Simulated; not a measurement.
**TaN: stress in a strained cell**

Aim: deform TaN (equal xy, yz and zx engineering shear strains of +2 %) and compute stress, forces and field gradients with LAPW, PAW and all-electron datasets made for the crystal.

Computed with an electronic-structure code (DFT PBE, scalar-relativistic, unless a step's input says otherwise).

## (1) The system as given

It takes space group P-62m (No. 189, hexagonal). The conventional cell has a = 5.196 Å, b = 5.196 Å, c = 2.911 Å, α = 90.00°, β = 90.00°, γ = 120.00°. Ta (site symmetry -6) is surrounded by 6 N at 2.16 Å. Ta (site symmetry -62m) is surrounded by 3 N at 2.04 Å. Around N (site symmetry m2m) lie 5 Ta at 2.04 to 2.16 Å.

Coordinates:

```
CELL_PARAMETERS angstrom
5.19600 0.00000 0.00000
-2.59800 4.49987 0.00000
0.00000 0.00000 2.91100
ATOMIC_POSITIONS crystal
Ta 0.33333 0.66667 0.50000
Ta 0.66667 0.33333 0.50000
Ta 0.00000 0.00000 0.00000
N 0.39285 0.00000 0.00000
N 0.60715 0.60715 0.00000
N 0.00000 0.39285 0.00000
```

Atoms are numbered in the order of the input: Ta1, Ta2, Ta3, N4, N5, N6.

## (2) The deformed structure

Space group P-62m before, P1 after.

## (3) Full-potential LAPW

input.yaml

```yaml
crystal:
  lattice:
    - [5.1960008669, 0.0519600087, 0.0519600087]
    - [-2.5530017459, 4.4738887445, 0.0190186832]
    - [0.02911, 0.02911, 2.911]
  atoms:
    - { symbol: Ta, position: [0.3333333333, 0.6666666667, 0.5] }
    - { symbol: Ta, position: [0.6666666667, 0.3333333333, 0.5] }
    - { symbol: Ta, position: [0.0, 0.0, 0.0] }
    - { symbol: "N", position: [0.39285, 0.0, 0.0] }
    - { symbol: "N", position: [0.60715, 0.60715, 0.0] }
    - { symbol: "N", position: [0.0, 0.39285, 0.0] }
kpoints:
  mp_grid: { grid: [6, 6, 9] }
  band_path:
    path:
      - [0.0, 0.0, 0.0]
      - [0.0, -0.5, 0.0]
      - [0.0, 0.0, 0.5]
      - [0.0, 0.0, 0.0]
      - [-0.5, 0.0, 0.0]
      - [-0.5, 0.5, -0.5]
      - [0.0, 0.0, 0.0]
      - [-0.5, 0.0, -0.5]
      - [-0.5, 0.5, 0.0]
    npoints: 5
scf:
  occupations: { method: fermi_dirac, width: 0.01 }
hamiltonian:
  xc: pbe
  pseudopotentials: { kind: all_electron, lapw: { basis_error: 0.001 } }
output:
  forces: true
  stress: true
  eigenvalues: true
```

On the command line:

```
> dft run input.yaml --threads 2 --pin off --max-ram 6144MiB --backend cpu --events-out ev --progress --plain --runs-dir out
```

Log, cut to the lines that bear on the results:

```text
LAPW: plane waves up to 10.668 Å⁻¹, error target 1.0e-3 eV per atom; small_component_spin mean_spin; N in spheres of 0.844 Å, 7 of its electrons in bands, Dirac shells []; Ta in spheres of 1.179 Å, 45 of its electrons in bands, Dirac shells []
[...]
Pseudopotentials: kind: all_electron
Pseudopotential: Ta, LAPW, valence charge 45, Koelling and Harmon's equation, gaussian nucleus
Pseudopotential: N, LAPW, valence charge 7, Koelling and Harmon's equation, gaussian nucleus
Functional definition: PBE
[...]
Crystal: 6 atoms, lattice volume = 68.043 Å³
Basis set: ecut = 433.63365324869756 eV, 1365 PW (Γ), exchange–correlation at level 2
Bands: 94, of which v1, the nominal top of the filled ones, is band 78 counted from 1 (77 counted from 0)
Symmetry: 1 space group operations
Space group: P1 (ITA 1), of the structure as read, at distance tolerance 4.1e-5 Å
k-points: 164 of 324 (time reversal used)
[...]
SCF iter   1: F=—  HF=-1278190.719554 eV  |F-HF|=—  |Δ(HF+E_count)|=         —  Δρ=1.45e-1  dr2=1.70e1  ethr=1.09e-2  ⟨swp⟩=2.0  Hψ=94377  notcnv=0
[...]
the basis was enlarged: its passes take 1.5 MiB over the memory plan, 2 of 2 planned eigensolver slots
[...]
SCF iter  11: F=-1278184.618908 eV  HF=-1278184.618908 eV  |F-HF|=1.42e-8  |Δ(HF+E_count)|=   4.73e-8  Δρ=6.39e-6  dr2=2.43e-8  ethr=9.85e-11  ⟨swp⟩=3.0  Hψ=46395  notcnv=0
[...]
NSCF: frozen V_eff on 41 k-points
SCF converged after 11 iterations
Free energy (F): -1278184.618908 eV
[...]
E sigma→0 (E₀):  -1278184.618708 eV
Entropy (-TS):   -0.000399 eV (-0.067 meV/atom)
Fermi energy:    24.658294 eV
[...]
--- Forces (eV/Å), atoms counted from 1 ---
  atom   1  Ta    -0.09462354    -0.07352025     0.02939093
  atom   2  Ta     0.09666342    -0.07854509     0.01174743
  atom   3  Ta     0.01046593    -0.26825633    -0.00062866
  atom   4  N      0.01560623     0.09561974     0.05567928
  atom   5  N      0.02450219     0.13559367    -0.10705682
  atom   6  N     -0.05261473     0.18911492     0.01086758
[...]
--- Stress (GPa, compression-positive) ---
        5.621459      -3.777457      -3.807022
       -3.777457       5.606454      -3.829172
       -3.807022      -3.829172       4.867693
  P = ⅓ Tr σ = 5.3652 GPa (53.652 kbar)
--- Band table (eV; the first three rows and the last of 164) ---
[...]
```

Wall time 5.5 min (2 threads of Intel Xeon 6975P-C (Granite Rapids), shared host); peak memory 2.4 GiB.

In short: pressure 5.37 GPa; no gap; largest force 0.268 eV/Å.

## (4) PAW on the default files

Changes to input.yaml since step 3:

```diff
@@ -14,14 +14,2 @@
   mp_grid: { grid: [6, 6, 9] }
-  band_path:
-    path:
-      - [0.0, 0.0, 0.0]
-      - [0.0, -0.5, 0.0]
-      - [0.0, 0.0, 0.5]
-      - [0.0, 0.0, 0.0]
-      - [-0.5, 0.0, 0.0]
-      - [-0.5, 0.5, -0.5]
-      - [0.0, 0.0, 0.0]
-      - [-0.5, 0.0, -0.5]
-      - [-0.5, 0.5, 0.0]
-    npoints: 5
 scf:
@@ -30,3 +18,3 @@
   xc: pbe
-  pseudopotentials: { kind: all_electron, lapw: { basis_error: 0.001 } }
+  pseudopotentials: { kind: paw }
 output:
@@ -35 +23,6 @@
   eigenvalues: true
+  efg: { contact_densities: true }
+  write_density: true
+  write_potential: true
+  elf: true
+  volumetric_format: npy
```

On the command line:

```
> dft run input.yaml --threads 2 --pin off --max-ram 6144MiB --backend cpu --events-out ev --progress --plain --runs-dir out
```

Log:

```text
Ta: output.efg is read without spin–orbit coupling, which moves field gradients at and beside such atoms by some per cent and up to a factor of two; PAW files take it under magnetization.noncollinear and magnetization.spin_orbit
Engine: dft
Pseudopotentials: kind: paw
Pseudopotential: Ta, paw, valence charge 13, recommended cutoff 420 eV (normal)
Pseudopotential: N, paw, valence charge 5, recommended cutoff 420 eV (normal)
[... 1 set-up line as earlier in the session ...]
  parameter kappa = 0.804
  parameter beta = 0.06672455060314922
  exchange = pbe_x(kappa = kappa, mu = beta*pi^2/3)
  correlation = pbe_c(beta = beta)
Crystal: 6 atoms, lattice volume = 68.043 Å³
Basis set: ecut = 420 eV, 1311 PW (Γ), exchange–correlation on 72×72×40 points (8 copies of the dense FFT grid, shifted against one another)
Bands: 33, of which v1, the nominal top of the filled ones, is band 27 counted from 1 (26 counted from 0)
[... 2 set-up lines as earlier in the session ...]
k-points: 164 of 324 (time reversal used)
Non-local potential: Ta, projectors of the file, l = 0: 3, l = 1: 2, l = 2: 2, l = 3: 1
Non-local potential: N, projectors of the file, l = 0: 2, l = 1: 2, l = 2: 1
PAW form: soft (Blöchl's): semilocal exchange-correlation on the pseudo side does not see the compensation charge
PAW one-centre angular grid: Ta, 590 points (default); XC on 64 Gauss nodes
PAW one-centre angular grid: N, 110 points (default); XC on 64 Gauss nodes
Initial density: superposition of atomic densities (neutral atoms: chi_scale 0, normalization atom), corrected by the library's trained network
Initial wavefunctions: pseudopotential atomic-orbital guess
Functional: x = pbe(κ = 0.804, μ = 0.2195149727645171), c = pbe(β = 0.06672455060314922)
SCF iter   1: F=—  HF=-30955.696079 eV  |F-HF|=—  |Δ(HF+E_count)|=         —  Δρ=8.76e-3  dr2=4.34e-2  ethr=1.77e-3  ⟨swp⟩=6.2  Hψ=22692  notcnv=0
preconditioner: auto → Kerker (q_TF=auto, 2.625 Å⁻¹)  [metal: Δε(μ)=0.010 eV  Ē_g=9.575 eV  σ=0.010 eV  W_gap=0.24  n_scr=26 (ndim 8)  ℏωp=24.7 eV  f_vac=0.000  D(μ)=1.46/eV (n_scr^D=6)]
SCF iter   2: F=—  HF=-30955.693241 eV  |F-HF|=—  |Δ(HF+E_count)|=   2.84e-3  Δρ=4.77e-3  dr2=1.12e-2  ethr=8.04e-5  ⟨swp⟩=2.1  Hψ=7670  notcnv=0  defer=247
SCF iter   3: F=—  HF=-30955.693419 eV  |F-HF|=—  |Δ(HF+E_count)|=   1.78e-4  Δρ=1.71e-3  dr2=1.75e-3  ethr=2.08e-5  ⟨swp⟩=2.7  Hψ=7896  notcnv=0  defer=255
SCF iter   4: F=—  HF=-30955.693240 eV  |F-HF|=—  |Δ(HF+E_count)|=   1.79e-4  Δρ=3.79e-4  dr2=7.56e-5  ethr=3.25e-6  ⟨swp⟩=2.0  Hψ=8122  notcnv=0  defer=255
SCF iter   5: F=—  HF=-30955.693253 eV  |F-HF|=—  |Δ(HF+E_count)|=   1.28e-5  Δρ=9.28e-5  dr2=4.48e-6  ethr=1.40e-7  ⟨swp⟩=2.0  Hψ=7304  notcnv=0  defer=255
SCF iter   6: F=—  HF=-30955.693253 eV  |F-HF|=—  |Δ(HF+E_count)|=   4.38e-8  Δρ=1.82e-5  dr2=2.07e-7  ethr=8.29e-9  ⟨swp⟩=2.7  Hψ=8561  notcnv=0  defer=255
SCF iter   7: F=-30955.693253 eV  HF=-30955.693253 eV  |F-HF|=2.96e-9  |Δ(HF+E_count)|=   8.36e-9  Δρ=3.03e-6  dr2=7.04e-9  ethr=1.85e-10  ⟨swp⟩=13.5  Hψ=35625  notcnv=0
SCF 1 converged in 7 iterations: F = -30955.693253 eV  dr2 = 7.04e-9
SCF converged after 7 iterations
Free energy (F): -30955.693253 eV
Harris-Foulkes:  -30955.693253 eV  (|F-HF|=2.96e-9)
Internal energy: -30955.692852 eV  (E = F + TS)
E sigma→0 (E₀):  -30955.693053 eV
Entropy (-TS):   -0.000400 eV (-0.067 meV/atom)
Fermi energy:    19.709808 eV
--- Per-component energies (eV) ---
  E_band       = -217.565810
  E_kinetic    = 1499.120715
  E_local      = -2031.106338  (includes V_loc(G=0)·N_el)
  E_nonlocal   = 180.355279
  E_hartree    = 689.516632
  E_xc         = -839.347953
  E_vxc        = -846.411867  (∫ρ·V_xc dr)
  E_paw        = -25573.203847  (= ΣΔE_a)
  E_vpaw       = -398.558188  (= ΣTr[D̂ρ^β])
  E_aug_tail   = 0.000800  (compensation charges beyond the density's cutoff)
  E_ewald      = -4881.028139
  E_smearing   = -0.000400  (= −TS)
  E_closure    = 0.000000  (closes the sum)
  Σ components = -30955.693253   (vs F -30955.693253, Δ=0.00e0)
--- Forces (eV/Å), atoms counted from 1 ---
  atom   1  Ta    -0.09413338    -0.07423597     0.02970802
  atom   2  Ta     0.09619686    -0.07920559     0.01182410
  atom   3  Ta     0.01052480    -0.27176790    -0.00067331
  atom   4  N      0.02734397     0.09663207     0.05656176
  atom   5  N      0.01912328     0.12729537    -0.10860336
  atom   6  N     -0.05904327     0.20128894     0.01118343
  max |Σ_I F_I| component: 1.23e-5 eV/Å
--- Stress (GPa, compression-positive) ---
        5.572591      -3.793947      -3.831232
       -3.793947       5.558093      -3.852300
       -3.831232      -3.852300       4.764528
  P = ⅓ Tr σ = 5.2984 GPa (52.984 kbar)
--- PAW observables at the nuclei: V_zz in 10²¹ V/m², potentials from the cell's mean, atoms counted from 1 ---
  atom   1  Ta V_zz =   -21.273909   η = 0.2901   by run symmetry: allowed
            electrostatic potential = -14499.343694 V   contact ρ = 8154437.512574 e/Å³
  atom   2  Ta V_zz =   -21.271559   η = 0.2894   by run symmetry: allowed
            electrostatic potential = -14499.343686 V   contact ρ = 8154437.514938 e/Å³
  atom   3  Ta V_zz =   +13.889744   η = 0.1800   by run symmetry: allowed
            electrostatic potential = -14499.931646 V   contact ρ = 8154497.440382 e/Å³
  atom   4  N  V_zz =    -1.442729   η = 0.5292   by run symmetry: allowed
            electrostatic potential = -528.669912 V   contact ρ = 1414.022636 e/Å³
  atom   5  N  V_zz =    -1.286360   η = 0.5120   by run symmetry: allowed
            electrostatic potential = -528.680333 V   contact ρ = 1414.003431 e/Å³
  atom   6  N  V_zz =    -1.587862   η = 0.5577   by run symmetry: allowed
            electrostatic potential = -528.659394 V   contact ρ = 1414.043208 e/Å³
--- Band table (eV; the first three rows and the last of 164) ---
  k-point 0: bands = ["-49.6269", "-49.5818", "-48.9827", "-16.4519", "-16.4437", "-16.1004", "-16.0895", "-15.9222", "-15.8142", "-15.6574", "-15.6535", "-15.0261", "1.3872", "4.0607", "4.1095", "10.3660", "13.1208", "13.2093", "13.2688", "13.9518", "13.9934", "14.6239", "14.8047", "15.4776", "16.3800", "17.8334", "18.8185", "18.8212", "20.3164", "20.3572", "21.5747", "21.6393", "21.6904"]
  k-point 1: bands = ["-49.6216", "-49.5767", "-48.9782", "-16.4347", "-16.4267", "-16.0832", "-16.0709", "-16.0278", "-15.9084", "-15.6558", "-15.6528", "-15.1074", "1.6182", "3.9974", "4.0430", "10.7728", "12.9068", "12.9885", "13.4533", "13.8462", "13.9134", "14.5773", "14.7180", "14.8305", "16.8435", "18.3355", "18.3441", "18.4140", "20.9144", "20.9619", "21.6476", "21.7067", "21.8382"]
  k-point 2: bands = ["-49.6083", "-49.5638", "-48.9667", "-16.3907", "-16.3834", "-16.2881", "-16.1411", "-16.0365", "-16.0209", "-15.6537", "-15.6527", "-15.3086", "2.2293", "3.8306", "3.8676", "11.8561", "12.4035", "12.4804", "13.0299", "13.6656", "13.6792", "14.3982", "14.4660", "14.5692", "17.8527", "17.8767", "18.1424", "19.7021", "21.1507", "21.2431", "21.7891", "21.8670", "22.3813"]
  k-point 163: bands = ["-49.5670", "-49.5558", "-48.9449", "-16.7065", "-16.6276", "-16.3331", "-16.2411", "-16.0021", "-15.9019", "-15.6723", "-15.6448", "-15.6303", "3.2535", "3.6055", "3.9272", "11.1922", "11.6738", "12.1709", "12.3766", "12.8073", "13.5248", "14.2588", "14.8684", "15.5944", "16.6390", "17.8358", "18.7952", "20.2144", "21.0808", "22.8498", "22.9298", "23.1653", "23.4253"]
```

It took 12 s on 2 threads of Intel Xeon 6975P-C (Granite Rapids), shared host; peak memory 0.62 GiB.

In short: pressure 5.30 GPa; no gap; largest force 0.272 eV/Å; Vzz Ta1 -21.27 (η = 0.29), Ta2 -21.27 (η = 0.29), Ta3 13.89 (η = 0.18), N4 -1.44 (η = 0.53) (10²¹ V/m²).

Density in a lattice plane of the grid's cell (edges 5.20 and 5.15 Å, at 0.000 of the third edge), which holds Ta and N.

Ten even steps from '0' (0.12 e/Å³) to '9' (4.48 e/Å³):
```
997311357764200000014899
863111245532000000014799
420001122210000000013455
000000011000000011111221
000000000000001233211000
000000000000124565310000
000000000001257875210000
000000000002478764100000
122110000012477642100000
354311000012354321000012
776310000001222100000135
776310000000000000001257
874100000000000000001368
532100000000000000011356
211000000000000000001233
122110000001110000000111
455421000122211000000012
899741112455421000000136
999741135777420000001379
689631257877310000002698
```
Columns run along the first of these edges and rows up along the second, over one cell in 24 and 20 even steps from the bottom left corner. Atoms in the plane (fractional): Ta at (0.00, 0.00), N at (0.39, 0.00), N at (0.61, 0.61), N at (1.00, 0.39).

ELF in the same plane.

Ten even steps from ' ' (0.00) to '@' (0.82):
```
--**%%++==##@@%%++--++%%@@**--..    ..--##%%**--
%%%%**--==%%@@@@%%%%@@@@##--..........--**%%####
%%++::::++%%@@@@@@@@%%**--....::====----++##%%%%
::....::==**######**++::..::==##%%%%**==--======
    ....::--======--::::==**%%@@@@@@@@**==::....
    ........::::::::--++%%@@@@%%%%@@@@%%++::..  
..::::----::::::::--++%%@@%%++::==%%@@%%++::....
==****##**++--::::==##@@@@++....++%%%%**--....::
%%@@@@@@%%**==::::==%%@@@@++==**%%@@##--..::==**
@@%%@@@@@@##==::::++%%@@@@%%@@@@@@##==::::++%%@@
====##@@@@**--..::==##%%@@@@@@%%**==::--++%%@@##
  ::##@@%%++::....::==********++--::--++%%@@%%--
--##@@@@**--..  ....::::--------::::==**@@@@**--
@@@@%%**--..      ........::::::::--==##@@@@%%%%
@@##==::....    ....::--======--::::==**%%@@@@@@
========--......--++**######**==::..--++##%%##++
**##%%%%**--..--##%%@@@@@@@@##==::..::--==----==
####%%@@##----##@@@@%%%%@@@@%%==::........--++##
----**%%**==**@@%%++--++@@@@##==..    ..--**%%**
  ::**##++++@@@@++  ..++@@%%**::..    ::**@@##::
```
Columns run along the first of these edges and rows up along the second, over one cell in 24 and 20 even steps from the bottom left corner. Atoms in the plane (fractional): Ta at (0.00, 0.00), N at (0.39, 0.00), N at (0.61, 0.61), N at (1.00, 0.39).

Both are smooth fields of the valence electrons: close to the nuclei they are not physical.

Maxima of ELF outside the ion cores: 0.85 in the shell around N, 0.6 Å from N; 0.75 between the atoms, 1.9 Å from Ta.

[end of part 1 of 2]
